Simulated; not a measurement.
# MgO2: energy landscapes

This session takes MgO2 and sets out to look for other minima along an axial (c/a) path and see what random moves of the atoms cost.

Method: DFT r2SCAN, scalar-relativistic, plane waves, PAW.

1 further run of the same task is left out (set aside as unsound or not needed). Runs told in other sessions of the task aren't counted.

## Step 1: Starting point

Symmetry: R-3m, No. 166, trigonal system. Conventional cell: a = 3.157 Å, b = 3.157 Å, c = 10.386 Å, α = 90.00°, β = 90.00°, γ = 120.00°. Mg (site symmetry -3m) has 6 O at 2.08 Å in its first shell of neighbours. Around O (site symmetry 3m) lie 1 O at 1.47 Å and 3 Mg at 2.08 Å.

Structure file:

```cif
data_structure
_symmetry_space_group_name_H-M 'R-3m:H'
_symmetry_Int_Tables_number 166
_cell_length_a 3.1570
_cell_length_b 3.1570
_cell_length_c 10.3858
_cell_angle_alpha 90.000
_cell_angle_beta 90.000
_cell_angle_gamma 120.000
_cell_volume 89.64
loop_
_atom_site_label
_atom_site_type_symbol
_atom_site_symmetry_multiplicity
_atom_site_Wyckoff_symbol
_atom_site_fract_x
_atom_site_fract_y
_atom_site_fract_z
_atom_site_occupancy
Mg1 Mg 3 a 0.00000 0.00000 0.00000 1
O1 O 6 c 0.66667 0.33333 0.76245 1
```

It goes back to an entry of the Materials Project, which need not be the stable form.

It is the result of an earlier relaxation at this level (volume 9.96 Å³/atom; gap on the mesh: 3.16 eV).

## Step 2: Setting up an axial (c/a) deformation path

At fixed volume and fractional coordinates, lengths along (0.000, 0.000, 1.000) are scaled against those across it; ρ is that ratio over its starting value.

## Step 3: Point ρ = 0.850

Contents of input.yaml:

```yaml
crystal:
  lattice:
    - [1.6663496375, 0.9620674118, 3.1064643457]
    - [-1.6663496375, 0.9620674118, 3.1064643457]
    - [0.0, -1.9241348236, 3.1064643457]
  atoms:
    - { symbol: Mg, position: [0.0, 0.0, 0.0] }
    - { symbol: O, position: [0.4291204725, 0.4291204725, 0.4291204725] }
    - { symbol: O, position: [0.5708795275, 0.5708795275, 0.5708795275] }
basis:
  ecutwfc: 500
kpoints:
  mp_grid: { grid: [12, 12, 12] }
hamiltonian:
  xc: r2scan
scf:
  occupations: { method: gaussian, width: 0.05 }
output:
  forces: true
  stress: true
  eigenvalues: true
```

On the command line:

```sh
$ dft run input.yaml --threads 1 --pin off --max-ram 2560MiB --backend cpu --events-out ev --progress --plain --runs-dir out
```

The program printed (excerpt; [...] marks lines left out):

```text
Warning: RAYON_NUM_THREADS=1 ignored (pool sized by the plan → 1); use --threads N
[...]
Pseudopotentials: kind: paw
Pseudopotential: Mg, paw, valence charge 10, recommended cutoff 500 eV (meta_gga), Mg.paw
Pseudopotential: O, paw, valence charge 6, recommended cutoff 500 eV (meta_gga), O.paw
Functional definition: r2SCAN
[...]
Crystal: 3 atoms, lattice volume = 29.881 Å³
Basis set: ecut = 500 eV, 737 PW (Γ), exchange–correlation on 108×108×108 points (64 copies of the dense FFT grid, shifted against one another)
Bands: 15, of which v1, the nominal top of the filled ones, is band 11 counted from 1 (10 counted from 0)
Symmetry: 12 space group operations
Space group: R-3m (ITA 166), of the structure as read, at distance tolerance 3.1e-5 Å
k-points: 189 of 1728
[...]
SCF iter   1: F=—  HF=-3062.844013 eV  |F-HF|=—  |Δ(HF+E_count)|=         —  Δρ=1.06e-2  dr2=2.14e-2  dr2_τ=2.09e-1  ethr=1.77e-3  ⟨swp⟩=5.4  Hψ=15169  notcnv=0
[...]
SCF iter   6: F=-3062.930293 eV  HF=-3062.930293 eV  |F-HF|=2.66e-9  |Δ(HF+E_count)|=   6.93e-9  Δρ=1.01e-5  dr2=9.45e-9  dr2_τ=2.00e-9  ethr=4.55e-10  ⟨swp⟩=5.0  Hψ=12151  notcnv=0
[...]
SCF converged after 6 iterations
Free energy (F): -3062.930293 eV
[...]
E sigma→0 (E₀):  -3062.930293 eV
Fermi energy:    9.177487 eV
[...]
--- Forces (eV/Å), atoms counted from 1 ---
  atom   1  Mg     0.00000000     0.00000000    -0.00000000
  atom   2  O      0.00000000     0.00000000    -6.28263364
  atom   3  O     -0.00000000    -0.00000000     6.28263364
[...]
--- Stress (GPa, compression-positive) ---
      -12.273294       0.000000       0.000000
        0.000000     -12.273294      -0.000000
        0.000000      -0.000000      69.084509
  P = ⅓ Tr σ = 14.8460 GPa (148.460 kbar)
--- Band table (eV; the first three rows and the last of 189) ---
  k-point 0: bands = ["-69.5786", "-34.7676", "-34.6403", "-34.6403", "-17.6679", "-7.2412", "-1.3923", "2.1150", "2.1150", "6.4578", "6.4578", "11.1890", "15.3025", "21.1487", "21.1487"]
[...]
```

It took 3.6 s on 1 thread of AMD EPYC 9R45 (Zen 5), shared host; peak memory 0.48 GiB.

## Step 4: ρ = 1.200

input.yaml: that of step 3 with these lines changed.

```diff
@@ -2,5 +2,5 @@
   lattice:
-    - [1.6663496375, 0.9620674118, 3.1064643457]
-    - [-1.6663496375, 0.9620674118, 3.1064643457]
-    - [0.0, -1.9241348236, 3.1064643457]
+    - [1.4854066296, 0.8575999175, 3.9093803011]
+    - [-1.4854066296, 0.8575999175, 3.9093803011]
+    - [0.0, -1.7151998349, 3.9093803011]
   atoms:
```

On the command line:

```sh
$ dft run input.yaml --threads 1 --pin off --max-ram 2560MiB --backend cpu --events-out ev --progress --plain --runs-dir out
```

The program printed (excerpt; [...] marks lines left out):

```text
Warning: RAYON_NUM_THREADS=1 ignored (pool sized by the plan → 1); use --threads N
[...]
Pseudopotentials: kind: paw
Pseudopotential: Mg, paw, valence charge 10, recommended cutoff 500 eV (meta_gga), Mg.paw
Pseudopotential: O, paw, valence charge 6, recommended cutoff 500 eV (meta_gga), O.paw
Functional definition: r2SCAN
[...]
Crystal: 3 atoms, lattice volume = 29.881 Å³
Basis set: ecut = 500 eV, 771 PW (Γ), FFT grids on a1−a3, a2−a3, a3, exchange–correlation on 96×96×128 points (64 copies of the dense FFT grid, shifted against one another)
Bands: 15, of which v1, the nominal top of the filled ones, is band 11 counted from 1 (10 counted from 0)
Symmetry: 12 space group operations
Space group: R-3m (ITA 166), of the structure as read, at distance tolerance 3.1e-5 Å
k-points: 189 of 1728
[...]
SCF iter   1: F=—  HF=-3062.803813 eV  |F-HF|=—  |Δ(HF+E_count)|=         —  Δρ=1.35e-2  dr2=1.85e-2  dr2_τ=1.11e-1  ethr=1.77e-3  ⟨swp⟩=5.8  Hψ=15639  notcnv=0
[...]
SCF iter   6: F=-3062.882499 eV  HF=-3062.882499 eV  |F-HF|=6.96e-9  |Δ(HF+E_count)|=   1.09e-7  Δρ=2.14e-5  dr2=4.72e-8  dr2_τ=1.02e-8  ethr=4.55e-10  ⟨swp⟩=3.6  Hψ=11914  notcnv=0
[...]
SCF converged after 6 iterations
Free energy (F): -3062.882499 eV
[...]
E sigma→0 (E₀):  -3062.882499 eV
Fermi energy:    5.989425 eV
[...]
--- Forces (eV/Å), atoms counted from 1 ---
  atom   1  Mg    -0.00000000    -0.00000000     0.00000000
  atom   2  O     -0.00000000     0.00000000     2.23930452
  atom   3  O     -0.00000000    -0.00000000    -2.23930452
[...]
--- Stress (GPa, compression-positive) ---
       17.893482       0.000000       0.000000
        0.000000      17.893482      -0.000000
        0.000000      -0.000000     -52.851049
  P = ⅓ Tr σ = -5.6880 GPa (-56.880 kbar)
--- Band table (eV; the first three rows and the last of 189) ---
  k-point 0: bands = ["-69.8907", "-35.0144", "-35.0144", "-34.9439", "-15.0311", "-10.5980", "-1.2397", "3.7480", "3.7480", "5.1935", "5.1935", "9.3560", "12.9805", "18.5514", "19.6050"]
[...]
```

It took 3.5 s on 1 thread of AMD EPYC 9R45 (Zen 5), shared host; peak memory 0.47 GiB.

## Step 5: At ρ = 0.920

input.yaml: that of step 4 with these lines changed.

```diff
@@ -2,5 +2,5 @@
   lattice:
-    - [1.4854066296, 0.8575999175, 3.9093803011]
-    - [-1.4854066296, 0.8575999175, 3.9093803011]
-    - [0.0, -1.7151998349, 3.9093803011]
+    - [1.6229675286, 0.9370207395, 3.2747562107]
+    - [-1.6229675286, 0.9370207395, 3.2747562107]
+    - [0.0, -1.8740414791, 3.2747562107]
   atoms:
```

On the command line:

```sh
$ dft run input.yaml --threads 1 --pin off --max-ram 2560MiB --backend cpu --events-out ev --progress --plain --runs-dir out
```

The program printed (excerpt; [...] marks lines left out):

```text
[...]
SCF converged after 6 iterations
Free energy (F): -3063.524036 eV
[...]
E sigma→0 (E₀):  -3063.524036 eV
Fermi energy:    8.906948 eV
[...]
--- Forces (eV/Å), atoms counted from 1 ---
  atom   1  Mg    -0.00000000     0.00000000     0.00000000
  atom   2  O      0.00000000     0.00000000    -2.60107247
  atom   3  O      0.00000000    -0.00000000     2.60107247
[...]
--- Stress (GPa, compression-positive) ---
       -6.924373       0.000000       0.000000
        0.000000      -6.924373      -0.000000
        0.000000      -0.000000      32.910976
  P = ⅓ Tr σ = 6.3541 GPa (63.541 kbar)
--- Band table (eV; the first three rows and the last of 189) ---
  k-point 0: bands = ["-69.5328", "-34.6906", "-34.6112", "-34.6112", "-16.8745", "-8.1240", "-1.4063", "2.4958", "2.4958", "5.9931", "5.9931", "11.5408", "13.8339", "21.1765", "21.7951"]
[...]
```

It took 3.5 s on 1 thread of AMD EPYC 9R45 (Zen 5), shared host; peak memory 0.52 GiB.

## Step 6: ρ = 1.100

input.yaml: that of step 5 with these lines changed.

```diff
@@ -2,5 +2,5 @@
   lattice:
-    - [1.6229675286, 0.9370207395, 3.2747562107]
-    - [-1.6229675286, 0.9370207395, 3.2747562107]
-    - [0.0, -1.8740414791, 3.2747562107]
+    - [1.5291199162, 0.8828377953, 3.6890585353]
+    - [-1.5291199162, 0.8828377953, 3.6890585353]
+    - [0.0, -1.7656755905, 3.6890585353]
   atoms:
```

On the command line:

```sh
$ dft run input.yaml --threads 1 --pin off --max-ram 2560MiB --backend cpu --events-out ev --progress --plain --runs-dir out
```

The program printed (excerpt; [...] marks lines left out):

```text
[...]
SCF converged after 6 iterations
Free energy (F): -3063.484993 eV
[...]
E sigma→0 (E₀):  -3063.484993 eV
Fermi energy:    6.869898 eV
[...]
--- Forces (eV/Å), atoms counted from 1 ---
  atom   1  Mg    -0.00000000    -0.00000000     0.00000000
  atom   2  O     -0.00000000     0.00000000     1.65873023
  atom   3  O      0.00000000    -0.00000000    -1.65873023
[...]
--- Stress (GPa, compression-positive) ---
        9.004926       0.000000       0.000000
        0.000000       9.004926      -0.000000
        0.000000      -0.000000     -30.764039
  P = ⅓ Tr σ = -4.2514 GPa (-42.514 kbar)
--- Band table (eV; the first three rows and the last of 189) ---
  k-point 0: bands = ["-69.6876", "-34.7993", "-34.7993", "-34.7740", "-15.5093", "-9.8953", "-1.3352", "3.3322", "3.3322", "5.3180", "5.3180", "10.7078", "12.5449", "19.0230", "20.5984"]
[...]
```

It took 3.7 s on 1 thread of AMD EPYC 9R45 (Zen 5), shared host; peak memory 0.5 GiB.

## Step 7: At ρ = 0.960

input.yaml: that of step 6 with these lines changed.

```diff
@@ -2,5 +2,5 @@
   lattice:
-    - [1.5291199162, 0.8828377953, 3.6890585353]
-    - [-1.5291199162, 0.8828377953, 3.6890585353]
-    - [0.0, -1.7656755905, 3.6890585353]
+    - [1.6001057858, 0.9238215062, 3.3690018149]
+    - [-1.6001057858, 0.9238215062, 3.3690018149]
+    - [0.0, -1.8476430123, 3.3690018149]
   atoms:
```

On the command line:

```sh
$ dft run input.yaml --threads 1 --pin off --max-ram 2560MiB --backend cpu --events-out ev --progress --plain --runs-dir out
```

The program printed (excerpt; [...] marks lines left out):

```text
Warning: RAYON_NUM_THREADS=1 ignored (pool sized by the plan → 1); use --threads N
[...]
Pseudopotentials: kind: paw
Pseudopotential: Mg, paw, valence charge 10, recommended cutoff 500 eV (meta_gga), Mg.paw
Pseudopotential: O, paw, valence charge 6, recommended cutoff 500 eV (meta_gga), O.paw
Functional definition: r2SCAN
[...]
Crystal: 3 atoms, lattice volume = 29.881 Å³
Basis set: ecut = 500 eV, 733 PW (Γ), exchange–correlation on 120×120×120 points (64 copies of the dense FFT grid, shifted against one another)
Bands: 15, of which v1, the nominal top of the filled ones, is band 11 counted from 1 (10 counted from 0)
Symmetry: 12 space group operations
Space group: R-3m (ITA 166), of the structure as read, at distance tolerance 3.1e-5 Å
k-points: 189 of 1728
[...]
SCF iter   1: F=—  HF=-3063.598749 eV  |F-HF|=—  |Δ(HF+E_count)|=         —  Δρ=1.04e-2  dr2=1.08e-2  dr2_τ=1.53e-1  ethr=1.77e-3  ⟨swp⟩=5.2  Hψ=15336  notcnv=0
[...]
SCF iter   6: F=-3063.679039 eV  HF=-3063.679039 eV  |F-HF|=1.87e-9  |Δ(HF+E_count)|=   3.95e-7  Δρ=9.84e-6  dr2=1.08e-8  dr2_τ=1.89e-9  ethr=4.55e-10  ⟨swp⟩=5.3  Hψ=12931  notcnv=0
[...]
SCF converged after 6 iterations
Free energy (F): -3063.679039 eV
[...]
E sigma→0 (E₀):  -3063.679039 eV
Fermi energy:    8.621055 eV
[...]
--- Forces (eV/Å), atoms counted from 1 ---
  atom   1  Mg    -0.00000000    -0.00000000     0.00000000
  atom   2  O      0.00000000    -0.00000000    -1.12353835
  atom   3  O      0.00000000     0.00000000     1.12353835
[...]
--- Stress (GPa, compression-positive) ---
       -3.528840       0.000000      -0.000000
        0.000000      -3.528840       0.000000
        0.000000       0.000000      15.410737
  P = ⅓ Tr σ = 2.7844 GPa (27.844 kbar)
--- Band table (eV; the first three rows and the last of 189) ---
  k-point 0: bands = ["-69.5370", "-34.6777", "-34.6241", "-34.6241", "-16.4978", "-8.5796", "-1.4048", "2.6959", "2.6959", "5.7828", "5.7828", "11.7630", "13.0592", "20.4929", "22.1561"]
[...]
```

Wall time 3.5 s (1 thread of AMD EPYC 9R45 (Zen 5), shared host); peak memory 0.52 GiB.

## Step 8: Point ρ = 1.050

input.yaml: that of step 7 with these lines changed.

```diff
@@ -2,5 +2,5 @@
   lattice:
-    - [1.6001057858, 0.9238215062, 3.3690018149]
-    - [-1.6001057858, 0.9238215062, 3.3690018149]
-    - [0.0, -1.8476430123, 3.3690018149]
+    - [1.5530162747, 0.8966343642, 3.5764044146]
+    - [-1.5530162747, 0.8966343642, 3.5764044146]
+    - [0.0, -1.7932687285, 3.5764044146]
   atoms:
```

On the command line:

```sh
$ dft run input.yaml --threads 1 --pin off --max-ram 2560MiB --backend cpu --events-out ev --progress --plain --runs-dir out
```

The program printed (excerpt; [...] marks lines left out):

```text
[...]
SCF converged after 6 iterations
Free energy (F): -3063.661791 eV
[...]
E sigma→0 (E₀):  -3063.661791 eV
Fermi energy:    7.420181 eV
[...]
--- Forces (eV/Å), atoms counted from 1 ---
  atom   1  Mg     0.00000000     0.00000000     0.00000000
  atom   2  O     -0.00000000    -0.00000000     1.00131549
  atom   3  O     -0.00000000     0.00000000    -1.00131549
[...]
--- Stress (GPa, compression-positive) ---
        4.490172       0.000000       0.000000
        0.000000       4.490172       0.000000
        0.000000       0.000000     -16.633176
  P = ⅓ Tr σ = -2.5509 GPa (-25.509 kbar)
--- Band table (eV; the first three rows and the last of 189) ---
  k-point 0: bands = ["-69.6125", "-34.7173", "-34.7165", "-34.7165", "-15.8119", "-9.4735", "-1.3708", "3.1141", "3.1141", "5.4401", "5.4401", "11.4836", "12.2755", "19.4130", "21.2008"]
[...]
```

It took 3.7 s on 1 thread of AMD EPYC 9R45 (Zen 5), shared host; peak memory 0.52 GiB.

## Step 9: At ρ = 0.800

input.yaml: that of step 8 with these lines changed.

```diff
@@ -2,5 +2,5 @@
   lattice:
-    - [1.5530162747, 0.8966343642, 3.5764044146]
-    - [-1.5530162747, 0.8966343642, 3.5764044146]
-    - [0.0, -1.7932687285, 3.5764044146]
+    - [1.7003661249, 0.9817068399, 2.9834155402]
+    - [-1.7003661249, 0.9817068399, 2.9834155402]
+    - [0.0, -1.9634136799, 2.9834155402]
   atoms:
```

On the command line:

```sh
$ dft run input.yaml --threads 1 --pin off --max-ram 2560MiB --backend cpu --events-out ev --progress --plain --runs-dir out
```

The program printed (excerpt; [...] marks lines left out):

```text
[...]
SCF converged after 6 iterations
Free energy (F): -3062.191621 eV
[...]
E sigma→0 (E₀):  -3062.191621 eV
Fermi energy:    9.387294 eV
[...]
--- Forces (eV/Å), atoms counted from 1 ---
  atom   1  Mg     0.00000000     0.00000000     0.00000000
  atom   2  O      0.00000000     0.00000000   -10.02026808
  atom   3  O      0.00000000    -0.00000000    10.02026808
[...]
--- Stress (GPa, compression-positive) ---
      -15.282363       0.000000       0.000000
        0.000000     -15.282363      -0.000000
        0.000000      -0.000000      99.519694
  P = ⅓ Tr σ = 22.9850 GPa (229.850 kbar)
--- Band table (eV; the first three rows and the last of 189) ---
  k-point 0: bands = ["-69.6569", "-34.8686", "-34.7059", "-34.7059", "-18.3607", "-6.5514", "-1.3777", "1.8096", "1.8096", "6.8697", "6.8697", "10.9845", "16.4455", "20.6885", "20.6885"]
[...]
```

Wall time 3.8 s (1 thread of AMD EPYC 9R45 (Zen 5), shared host); peak memory 0.48 GiB.

## Step 10: Point ρ = 1.300

input.yaml: that of step 9 with these lines changed.

```diff
@@ -2,5 +2,5 @@
   lattice:
-    - [1.7003661249, 0.9817068399, 2.9834155402]
-    - [-1.7003661249, 0.9817068399, 2.9834155402]
-    - [0.0, -1.9634136799, 2.9834155402]
+    - [1.4462986777, 0.8350209309, 4.1236581743]
+    - [-1.4462986777, 0.8350209309, 4.1236581743]
+    - [0.0, -1.6700418618, 4.1236581743]
   atoms:
```

On the command line:

```sh
$ dft run input.yaml --threads 1 --pin off --max-ram 2560MiB --backend cpu --events-out ev --progress --plain --runs-dir out
```

The program printed (excerpt; [...] marks lines left out):

```text
Warning: RAYON_NUM_THREADS=1 ignored (pool sized by the plan → 1); use --threads N
[...]
Pseudopotentials: kind: paw
Pseudopotential: Mg, paw, valence charge 10, recommended cutoff 500 eV (meta_gga), Mg.paw
Pseudopotential: O, paw, valence charge 6, recommended cutoff 500 eV (meta_gga), O.paw
Functional definition: r2SCAN
[...]
Crystal: 3 atoms, lattice volume = 29.881 Å³
Basis set: ecut = 500 eV, 729 PW (Γ), FFT grids on a1−a3, a2−a3, a3, exchange–correlation on 96×96×144 points (64 copies of the dense FFT grid, shifted against one another)
Bands: 15, of which v1, the nominal top of the filled ones, is band 11 counted from 1 (10 counted from 0)
Symmetry: 12 space group operations
Space group: R-3m (ITA 166), of the structure as read, at distance tolerance 3.1e-5 Å
k-points: 189 of 1728
[...]
SCF iter   1: F=—  HF=-3061.977420 eV  |F-HF|=—  |Δ(HF+E_count)|=         —  Δρ=1.57e-2  dr2=2.73e-2  dr2_τ=1.02e-1  ethr=1.77e-3  ⟨swp⟩=5.9  Hψ=15610  notcnv=0
[...]
SCF iter   7: F=-3062.060345 eV  HF=-3062.060346 eV  |F-HF|=3.33e-8  |Δ(HF+E_count)|=   1.46e-8  Δρ=1.39e-5  dr2=5.00e-8  dr2_τ=2.27e-9  ethr=4.55e-10  ⟨swp⟩=5.0  Hψ=11903  notcnv=0
[...]
SCF converged after 7 iterations
Free energy (F): -3062.060345 eV
[...]
E sigma→0 (E₀):  -3062.060175 eV
Entropy (-TS):   -0.000342 eV (-0.114 meV/atom)
Fermi energy:    5.650402 eV
[...]
--- Forces (eV/Å), atoms counted from 1 ---
  atom   1  Mg    -0.00000000     0.00000000     0.00000000
  atom   2  O      0.00000000    -0.00000000     2.12837294
  atom   3  O     -0.00000000     0.00000000    -2.12837294
[...]
--- Stress (GPa, compression-positive) ---
       26.131637       0.000000       0.000000
        0.000000      26.131637       0.000000
       -0.000000       0.000000     -67.253360
  P = ⅓ Tr σ = -4.9967 GPa (-49.967 kbar)
--- Band table (eV; the first three rows and the last of 189) ---
  k-point 0: bands = ["-70.1359", "-35.2664", "-35.2664", "-35.1617", "-14.6823", "-11.1490", "-1.1282", "4.1399", "4.1399", "5.1909", "5.1909", "8.2369", "13.1714", "18.3613", "18.9424"]
[...]
```

Run time: 3.6 s. Hardware: 1 thread of AMD EPYC 9R45 (Zen 5), shared host; peak memory 0.48 GiB.

## Step 11: All points together

All points in order; energies are free energies above the reference cell:

```csv
ρ,ΔE (meV/atom),pressure (GPa),gap on the mesh (eV),space group
0.800,511.7,23.0,2.13,R-3m
0.850,265.5,14.8,2.97,R-3m
0.920,67.5,6.4,3.80,R-3m
0.960,15.9,2.8,3.80,R-3m
1.000,0.0,0.0,3.16,R-3m
1.050,21.6,-2.6,2.39,R-3m
1.100,80.6,-4.3,1.69,R-3m
1.200,281.4,-5.7,0.43,R-3m
1.300,555.4,-5.0,0.00,R-3m
```

Where the gap reads zero, the mesh chosen for the insulator is on the coarse side.

## Step 12: Zero of energy

The cell is repeated 4 times, 12 atoms in all. Reference values: F = -12254.9066 eV; pressure 0.00 GPa; largest force 0.002 eV/Å; gap on the mesh 3.16 eV. It was computed beforehand with the settings of the runs below.

## Step 13: The scan: rattled cells

All atoms are moved at random with no net shift, in some cells together with a random strain.

(Continued in part 2 of 2.)
